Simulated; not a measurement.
# Cs: a test of stability by relaxation, part 2 of 4

The task, for Cs: relax the cell and disturb the structure and relax it again.

DFT PBE, scalar-relativistic, plane waves, PAW. Earlier steps stand in the parts before.

**5. The reference: the undisturbed cell on the scan's mesh**

Input file input.yaml:

```yaml
crystal:
  lattice:
    - [0.0, -3.8858177372, -3.8858177372]
    - [-3.8858177372, 0.0, -3.8858177372]
    - [3.8858177372, 3.8858177372, -7.7716354745]
  atoms:
    - { symbol: Cs, position: [0.5, 0.5, 0.5] }
    - { symbol: Cs, position: [0.0, 0.0, 0.0] }
basis:
  ecutwfc: 420
kpoints:
  mp_grid: { grid: [9, 9, 8] }
hamiltonian:
  xc: pbe
scf:
  occupations: { method: gaussian, width: 0.15 }
output:
  forces: true
  stress: true
  eigenvalues: true
```

Started as:

```bash
> dft run input.yaml --threads 2 --pin off --max-ram 5120MiB --backend cpu --events-out ev --progress --plain --runs-dir out
```

The program printed:

```text
Warning: crystal.symmetry: narrowed to the stabiliser of the k-point mesh — unitary ops 24 → 8; excluded 16 operations that carry a point of the 9×9×8 mesh (shift [0, 0, 0]) off the mesh (the run samples exactly the mesh kpoints.mp_grid names, as under crystal.symmetry.detect: false, and its converged state has the mesh's symmetry, not the crystal's; ε∞, the Born charges and the force constants of a linear response (`dielectric:` by the response, `phonons.method: dfpt`) are averaged over those of the crystal's operations that the state keeps within a tolerance, where `mesh_tensors`, `unaveraged_element` or `gamma_mean_max_change_ev_ang2` stands beside them; a row that `dielectric.field_direction` solves alone is averaged likewise, with nothing beside; a Γ-centred mesh of equal divisions is mapped onto itself by every operation and keeps the whole group, as does a half-shifted one under kpoints.further_shifts: images)
Warning: RAYON_NUM_THREADS=2 ignored (pool sized by the plan → 2); use --threads N
Engine: dft, aarch64-unknown-linux-gnu
Pseudopotentials: kind: paw
Pseudopotential: Cs, paw, valence charge 9, recommended cutoff 420 eV (normal), Cs.paw
Functional definition: PBE
  parameter kappa = 0.804
  parameter beta = 0.06672455060314922
  exchange = pbe_x(kappa = kappa, mu = beta*pi^2/3)
  correlation = pbe_c(beta = beta)
Crystal: 2 atoms, lattice volume = 234.697 Å³
Basis set: ecut = 420 eV, 4553 PW (Γ), exchange–correlation on 80×80×128 points (8 copies of the dense FFT grid, shifted against one another)
Bands: 13, of which v1, the nominal top of the filled ones, is band 9 counted from 1 (8 counted from 0)
Symmetry: 8 space group operations
k-points: 185 of 648
Non-local potential: Cs, projectors of the file, l = 0: 3, l = 1: 2, l = 2: 2, l = 3: 2
PAW form: soft (Blöchl's): semilocal exchange-correlation on the pseudo side does not see the compensation charge
PAW one-centre angular grid: Cs, 194 points (default); XC on 64 Gauss nodes
Initial density: superposition of atomic densities (neutral atoms: chi_scale 0, normalization atom), corrected by the library's trained network
Initial wavefunctions: pseudopotential atomic-orbital guess
Functional: x = pbe(κ = 0.804, μ = 0.2195149727645171), c = pbe(β = 0.06672455060314922)
SCF iter   1: F=—  HF=-11341.544179 eV  |F-HF|=—  |Δ(HF+E_count)|=         —  Δρ=2.89e-4  dr2=2.33e-4  ethr=1.77e-3  ⟨swp⟩=6.4  Hψ=15445  notcnv=0
preconditioner: auto → Kerker (q_TF=auto, 1.778 Å⁻¹)  [metal: Δε(μ)=0.010 eV  Ē_g=1.651 eV  σ=0.150 eV  W_gap=0.04  n_scr=28 (ndim 8)  ℏωp=3.4 eV  f_vac=0.000  D(μ)=2.41/eV (n_scr^D=8)]
SCF iter   2: F=—  HF=-11341.544328 eV  |F-HF|=—  |Δ(HF+E_count)|=   1.49e-4  Δρ=1.35e-4  dr2=5.41e-5  ethr=1.30e-6  ⟨swp⟩=3.2  Hψ=6412  notcnv=0
SCF iter   3: F=—  HF=-11341.544444 eV  |F-HF|=—  |Δ(HF+E_count)|=   1.16e-4  Δρ=3.56e-5  dr2=7.21e-6  ethr=3.00e-7  ⟨swp⟩=2.0  Hψ=4118  notcnv=0
SCF iter   4: F=—  HF=-11341.544451 eV  |F-HF|=—  |Δ(HF+E_count)|=   6.30e-6  Δρ=1.64e-5  dr2=1.71e-6  ethr=4.00e-8  ⟨swp⟩=2.8  Hψ=3985  notcnv=0
iter 5 did not close the SCF: its close was put off for the readings that it lacked (scf_convergence_deferred on its scf_iter line)
SCF iter   5: F=-11341.544451 eV  HF=-11341.544451 eV  |F-HF|=5.70e-8  |Δ(HF+E_count)|=   6.37e-7  Δρ=3.56e-6  dr2=8.39e-8  ethr=9.47e-9  ⟨swp⟩=2.3  Hψ=3993  notcnv=0
SCF iter   6: F=-11341.544451 eV  HF=-11341.544451 eV  |F-HF|=5.08e-9  |Δ(HF+E_count)|=   6.30e-8  Δρ=1.47e-6  dr2=1.10e-8  ethr=4.66e-10  ⟨swp⟩=4.0  Hψ=13351  notcnv=0
SCF 1 converged in 6 iterations: F = -11341.544451 eV  dr2 = 1.10e-8
SCF converged after 6 iterations
Free energy (F): -11341.544451 eV
Harris-Foulkes:  -11341.544451 eV  (|F-HF|=5.08e-9)
Internal energy: -11341.517350 eV  (E = F + TS)
E sigma→0 (E₀):  -11341.530901 eV
Entropy (-TS):   -0.027102 eV (-13.551 meV/atom)
Fermi energy:    2.154160 eV
--- Per-component energies (eV) ---
  E_band       = -185.942254
  E_kinetic    = 281.405491
  E_local      = -794.961335  (includes V_loc(G=0)·N_el)
  E_nonlocal   = 60.433990
  E_hartree    = 278.905964
  E_xc         = -345.685936
  E_vxc        = -248.993000  (∫ρ·V_xc dr)
  E_paw        = -10133.516924  (= ΣΔE_a)
  E_vpaw       = -41.640722  (= ΣTr[D̂ρ^β])
  E_aug_tail   = -0.000003  (compensation charges beyond the density's cutoff)
  E_ewald      = -688.098597
  E_smearing   = -0.027102  (= −TS)
  E_closure    = -0.000000  (closes the sum)
  Σ components = -11341.544451   (vs F -11341.544451, Δ=0.00e0)
--- Forces (eV/Å), atoms counted from 1 ---
  atom   1  Cs     0.00000000     0.00000000     0.00000000
  atom   2  Cs     0.00000000     0.00000000     0.00000000
  max |Σ_I F_I| component: 3.85e-30 eV/Å
--- Stress (GPa, compression-positive) ---
       -0.003072       0.007633      -0.007095
        0.007633      -0.003072      -0.007095
       -0.007095      -0.007095      -0.003238
  P = ⅓ Tr σ = -0.0031 GPa (-0.031 kbar)
--- Band table (eV; the first three rows and the last of 185) ---
  k-point 0: bands = ["-21.7167", "-21.7112", "-8.5931", "-8.4837", "-8.4836", "-8.4665", "-8.4663", "-8.4663", "0.4853", "2.1202", "2.8871", "4.4387", "4.4388"]
  k-point 1: bands = ["-21.7165", "-21.7114", "-8.5884", "-8.4830", "-8.4830", "-8.4715", "-8.4669", "-8.4669", "0.5256", "1.9821", "3.0032", "4.4578", "4.4578"]
  k-point 2: bands = ["-21.7159", "-21.7120", "-8.5750", "-8.4856", "-8.4811", "-8.4811", "-8.4688", "-8.4688", "0.6442", "1.6966", "3.2346", "4.2867", "4.5118"]
  k-point 184: bands = ["-21.7102", "-21.7102", "-8.5678", "-8.5678", "-8.5222", "-8.5222", "-8.4992", "-8.4992", "2.4063", "2.4063", "3.1542", "3.1542", "3.6494"]
```

Run time: 17 s. Hardware: 2 threads of Arm Neoverse V1, shared host; peak memory 0.79 GiB.

The cell is repeated 2 times, 2 atoms in all. The reference gives a free energy of -11341.5445 eV, pressure 0.00 GPa, largest force 0.000 eV/Å and gap on the mesh none (metal).

**6. The disturbance**

All atoms moved at random, sigma 0.4 Å a component, cell strained at random, sigma 0.01. Displacements in the unstrained cell, with the mean shift removed:

```csv
atom,ux (Å),uy (Å),uz (Å)
Cs1,-0.164,0.721,-0.104
Cs2,0.164,-0.721,0.104
```

Strain (xx, yy, zz, yz, xz, xy; engineering shear): (0.0033, -0.0304, 0.0000, -0.0003, 0.0117, 0.0309).

**7. The disturbed cell, one point**

Input file input.yaml:

```yaml
crystal:
  lattice:
    - [-0.0827503744, -3.7671232953, -3.8852974534]
    - [-3.9213835675, -0.0593775955, -3.9086702323]
    - [3.9133230034, 3.8291810678, -7.7499023051]
  atoms:
    - { symbol: Cs, position: [0.3570291461, 0.5847441671, 0.5424560004] }
    - { symbol: Cs, position: [0.1429708539, -0.0847441671, -0.0424560004] }
basis:
  ecutwfc: 420
kpoints:
  mp_grid: { grid: [9, 9, 8] }
hamiltonian:
  xc: pbe
scf:
  occupations: { method: gaussian, width: 0.15 }
output:
  forces: true
  stress: true
  eigenvalues: true
```

Started as:

```bash
> dft run input.yaml --threads 2 --pin off --max-ram 5120MiB --backend cpu --events-out ev --progress --plain --runs-dir out
```

The program printed, shortened:

```text
Warning: RAYON_NUM_THREADS=2 ignored (pool sized by the plan → 2); use --threads N
[...]
Pseudopotentials: kind: paw
Pseudopotential: Cs, paw, valence charge 9, recommended cutoff 420 eV (normal), Cs.paw
Functional definition: PBE
[...]
Crystal: 2 atoms, lattice volume = 228.267 Å³
Basis set: ecut = 420 eV, 4435 PW (Γ), exchange–correlation on 80×80×128 points (8 copies of the dense FFT grid, shifted against one another)
[...]
  atom   1  Cs    -0.11348697    -0.17982478     0.19236377
  atom   2  Cs     0.11348697     0.17982478    -0.19236377
[...]
--- Stress (GPa, compression-positive) ---
        0.160154       0.041622      -0.021288
        0.041622       0.132763      -0.199384
       -0.021288      -0.199384       0.371322
  P = ⅓ Tr σ = 0.2214 GPa (2.214 kbar)
--- Band table (eV; the first three rows and the last of 325) ---
  k-point 0: bands = ["-21.6367", "-21.6140", "-8.6128", "-8.4166", "-8.3739", "-8.3672", "-8.3535", "-8.3202", "0.5854", "2.2196", "2.9882", "4.3404", "4.5858"]
[...]
```

It took 26 s on 2 threads of Arm Neoverse V1, shared host; peak memory 1.1 GiB.

[end of part 2 of 4]
